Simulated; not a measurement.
# Cs: single points about a listed cell, part 2 of 2

How do energy, forces, pressure and gap of Cs change under random distortions, further strains and shifts, swapped elements, distortions that keep the symmetry? Each case is one self-consistent run.

DFT PBE, scalar-relativistic, plane waves, PAW. The steps go on from the part before.

**8. Changing settings: pseudopotentials.kind paw, pseudopotentials.source jth, ecutwfc left out**

Input file input.yaml:

```yaml
crystal:
  lattice:
    - [-2.4384663707, 2.4384663707, 3.8540331543]
    - [2.4384663707, -2.4384663707, 3.8540331543]
    - [2.4384663707, 2.4384663707, -3.8540331543]
  atoms:
    - { symbol: K, position: [0.0, 0.0, 0.0] }
kpoints:
  mp_grid: { grid: [12, 12, 12] }
hamiltonian:
  xc: pbe
  pseudopotentials: { kind: paw, source: jth }
scf:
  occupations: { method: gaussian, width: 0.1 }
output:
  forces: true
  eigenvalues: true
  stress: true
```

Launch:

```bash
$ dft run input.yaml --threads 1 --pin off --max-ram 1331MiB --backend cpu --events-out ev --progress --plain --runs-dir out
```

Log (excerpt; [...] marks lines left out):

```text
Warning: <dir> the checks of this K dataset prove no rule for summing its radial tables, as where they were carried onto another mesh than they were made on, and Gregory's rule is taken, under which a leading mesh point left out moves its sums only by what lay on the interval it spanned. [...]
Warning: RAYON_NUM_THREADS=1 ignored (pool sized by the plan → 1); use --threads N
[...]
Pseudopotentials: kind: paw
Pseudopotential: K, paw, valence charge 9, recommended cutoff 690 eV (normal), K.paw
Functional definition: PBE
[...]
Crystal: 1 atoms, lattice volume = 91.666 Å³
Basis set: ecut = 690 eV, 3785 PW (Γ), exchange–correlation on 90×90×90 points (8 copies of the dense FFT grid, shifted against one another)
Bands: 9, of which v1, the nominal top of the filled ones, is band 5 counted from 1 (4 counted from 0)
Symmetry: 16 space group operations
Space group: I4/mmm (ITA 139), of the structure as read, at distance tolerance 4.5e-5 Å
k-points: 163 of 1728
[...]
SCF iter   1: F=—  HF=-1537.542336 eV  |F-HF|=—  |Δ(HF+E_count)|=         —  Δρ=4.72e-3  dr2=2.98e-2  ethr=3.10e-3  ⟨swp⟩=7.7  Hψ=15616  notcnv=0
[...]
SCF iter   8: F=-1537.543078 eV  HF=-1537.543078 eV  |F-HF|=6.51e-9  |Δ(HF+E_count)|=   1.12e-7  Δρ=6.15e-6  dr2=1.55e-8  ethr=1.11e-9  ⟨swp⟩=8.8  Hψ=9438  notcnv=0
[...]
SCF converged after 8 iterations
Free energy (F): -1537.543078 eV
[...]
E sigma→0 (E₀):  -1537.540852 eV
Entropy (-TS):   -0.004452 eV (-4.452 meV/atom)
Fermi energy:    0.982426 eV
[...]
--- Forces (eV/Å), atoms counted from 1 ---
  atom   1  K      0.00000000     0.00000000     0.00000000
[...]
--- Stress (GPa, compression-positive) ---
       -0.460487      -0.000000       0.000000
       -0.000000      -0.460487       0.000000
        0.000000      -0.000000      -0.602394
  P = ⅓ Tr σ = -0.5078 GPa (-5.078 kbar)
--- Band table (eV; the first three rows and the last of 163) ---
  k-point 0: bands = ["-31.3142", "-14.7740", "-14.7740", "-14.7731", "-0.8894", "4.7493", "5.0935", "5.0935", "5.6227"]
[...]
```

It took 9.8 s on 1 thread of an x86-64 CPU, shared host; peak memory 0.66 GiB.

| run | ending | energy change | pressure (GPa) | gap (eV) | force (eV/Å) | cycles | time |
| --- | --- | --- | --- | --- | --- | --- | --- |
| step 7 | converged | - | -0.5 | 0.00 | 0.00 | 6 | 5.3 s |
| variant | converged | not comparable | -0.5 | 0.00 | 0.00 | 8 | 9.8 s |

After a change of potentials the difference of the totals has no physical meaning; pressure, gap, moments and forces, where computed, barely move. Cost: 8 SCF cycles against 6, 9.8 s against 5.3 s.

**9. A random distortion, cell strained**

The change: strain xx, yy, zz, yz, xz, xy = +2.9, +3.1, +2.9, +1.0, +0.5, -0.8 %.

Input file input.yaml:

```yaml
crystal:
  lattice:
    - [-2.8297520307, 2.8965407444, 4.2303385839]
    - [2.8721994265, -2.8145959648, 4.2038278564]
    - [2.7875108716, 2.7723548058, -4.1753370747]
  atoms:
    - { symbol: Cs, position: [0.0, 0.0, 0.0] }
basis:
  ecutwfc: 420
kpoints:
  mp_grid: { grid: [8, 8, 10] }
hamiltonian:
  xc: pbe
scf:
  occupations: { method: gaussian, width: 0.1 }
output:
  forces: true
  stress: true
  eigenvalues: true
  populations: true
```

Launch:

```bash
$ dft run input.yaml --threads 1 --pin off --max-ram 1331MiB --backend cpu --events-out ev --progress --plain --runs-dir out
```

Log (excerpt; [...] marks lines left out):

```text
Warning: RAYON_NUM_THREADS=1 ignored (pool sized by the plan → 1); use --threads N
[...]
[... 3 set-up lines as earlier in the session ...]
[...]
Crystal: 1 atoms, lattice volume = 135.278 Å³
Basis set: ecut = 420 eV, 2659 PW (Γ), exchange–correlation on 80×80×80 points (8 copies of the dense FFT grid, shifted against one another)
Bands: 9, of which v1, the nominal top of the filled ones, is band 5 counted from 1 (4 counted from 0)
Symmetry: 2 space group operations
Space group: P-1 (ITA 2), of the structure as read, at distance tolerance 5.1e-5 Å
k-points: 324 of 640
[...]
SCF iter   1: F=—  HF=-5670.753059 eV  |F-HF|=—  |Δ(HF+E_count)|=         —  Δρ=3.60e-4  dr2=3.12e-4  ethr=1.77e-3  ⟨swp⟩=6.0  Hψ=24251  notcnv=0
[...]
SCF iter   6: F=-5670.753523 eV  HF=-5670.753523 eV  |F-HF|=1.58e-8  |Δ(HF+E_count)|=   1.81e-7  Δρ=1.96e-6  dr2=1.55e-8  ethr=1.11e-9  ⟨swp⟩=6.0  Hψ=14758  notcnv=0
[...]
SCF converged after 6 iterations
Free energy (F): -5670.753523 eV
[...]
E sigma→0 (E₀):  -5670.750217 eV
Entropy (-TS):   -0.006611 eV (-6.611 meV/atom)
Fermi energy:    1.577909 eV
[...]
--- Forces (eV/Å), atoms counted from 1 ---
  atom   1  Cs     0.00000000     0.00000000     0.00000000
[...]
--- Stress (GPa, compression-positive) ---
       -0.211539       0.002409      -0.001976
        0.002409      -0.215540      -0.009251
       -0.001976      -0.009251      -0.215784
  P = ⅓ Tr σ = -0.2143 GPa (-2.143 kbar)
--- Band table (eV; the first three rows and the last of 324) ---
  k-point 0: bands = ["-22.3619", "-9.1273", "-9.1255", "-9.1243", "0.0741", "3.8311", "3.9765", "4.0321", "4.7211"]
[...]
--- Löwdin populations: 1 site ---
  site symbol       q [e]
     0     Cs      8.9634
  spilling = 0.004071 (of n_electrons = 9.000000)
```

Wall time 19 s (1 thread of an x86-64 CPU, shared host); peak memory 0.75 GiB.

By site:

| atom | Löwdin electrons |
| --- | --- |
| Cs1 | 8.96 |

**10. A distortion that keeps the symmetry**

Against the listed cell: strain xx, yy, zz, yz, xz, xy = +1.6, +1.6, +10.6, +0.0, +0.0, +0.0 %.

Input file input.yaml:

```yaml
crystal:
  lattice:
    - [-2.7954242043, 2.7954242043, 4.533553959]
    - [2.7954242043, -2.7954242043, 4.533553959]
    - [2.7954242043, 2.7954242043, -4.533553959]
  atoms:
    - { symbol: Cs, position: [0.0, 0.0, 0.0] }
basis:
  ecutwfc: 420
kpoints:
  mp_grid: { grid: [12, 12, 12] }
hamiltonian:
  xc: pbe
scf:
  occupations: { method: gaussian, width: 0.1 }
output:
  forces: true
  stress: true
  eigenvalues: true
```

Launch:

```bash
$ dft run input.yaml --threads 1 --pin off --max-ram 1331MiB --backend cpu --events-out ev --progress --plain --runs-dir out
```

Log (excerpt; [...] marks lines left out):

```text
Warning: RAYON_NUM_THREADS=1 ignored (pool sized by the plan → 1); use --threads N
[...]
[... 3 set-up lines as earlier in the session ...]
[...]
Crystal: 1 atoms, lattice volume = 141.708 Å³
Basis set: ecut = 420 eV, 2743 PW (Γ), exchange–correlation on 90×90×90 points (8 copies of the dense FFT grid, shifted against one another)
Bands: 9, of which v1, the nominal top of the filled ones, is band 5 counted from 1 (4 counted from 0)
[... 2 set-up lines as earlier in the session ...]
k-points: 163 of 1728
[...]
SCF iter   1: F=—  HF=-5670.740744 eV  |F-HF|=—  |Δ(HF+E_count)|=         —  Δρ=4.10e-4  dr2=4.35e-4  ethr=1.77e-3  ⟨swp⟩=6.0  Hψ=12105  notcnv=0
[...]
SCF iter   6: F=-5670.741372 eV  HF=-5670.741372 eV  |F-HF|=2.60e-8  |Δ(HF+E_count)|=   3.09e-7  Δρ=2.47e-6  dr2=2.52e-8  ethr=1.11e-9  ⟨swp⟩=6.4  Hψ=7554  notcnv=0
[...]
SCF converged after 6 iterations
Free energy (F): -5670.741372 eV
[...]
E sigma→0 (E₀):  -5670.738126 eV
Entropy (-TS):   -0.006491 eV (-6.491 meV/atom)
Fermi energy:    1.427218 eV
[...]
--- Forces (eV/Å), atoms counted from 1 ---
  atom   1  Cs     0.00000000     0.00000000     0.00000000
[...]
--- Stress (GPa, compression-positive) ---
       -0.228055       0.000000       0.000000
        0.000000      -0.228055      -0.000000
       -0.000000      -0.000000      -0.328093
  P = ⅓ Tr σ = -0.2614 GPa (-2.614 kbar)
--- Band table (eV; the first three rows and the last of 163) ---
  k-point 0: bands = ["-22.5630", "-9.3308", "-9.3280", "-9.3280", "-0.0432", "3.5175", "3.9197", "3.9197", "4.1952"]
[...]
```

It took 7.5 s on 1 thread of an x86-64 CPU, shared host; peak memory 0.61 GiB.

**11. Summary of results**

The summary covers parts 1 to 2.

| step | case | energy (meV/atom) | pressure (GPa) | largest force (eV/Å) | gap on the mesh (eV) |
| --- | --- | --- | --- | --- | --- |
| 2 | a change within the space group | +0.0 | 0.0 | 0.00 | 0.00 |
| 4 | a change within the space group | +15.6 | -0.2 | 0.00 | 0.00 |
| 5 | a change within a subgroup | +15.0* | 0.2 | 0.00 | 0.00 |
| 7 | substitution of an element, cell strained: Cs → K | n/a | -0.5 | 0.00 | 0.00 |
| 9 | a random distortion, cell strained | +10.2* | -0.2 | 0.00 | 0.00 |
| 10 | a distortion that keeps the symmetry | +22.3 | -0.3 | 0.00 | 0.00 |

Energies are counted from step 2, with the smearing taken to zero; a star marks another k mesh, which can shift energies by itself, so starred rows don't rank against the others. Other atoms or functionals have another zero of energy (n/a). A gap of 0.00 means none on the mesh at this level.

With one atom in the cell, moving it shifts the whole crystal, so no force arises from that. The distorted cells of the listed formula and level show no gap on the mesh.
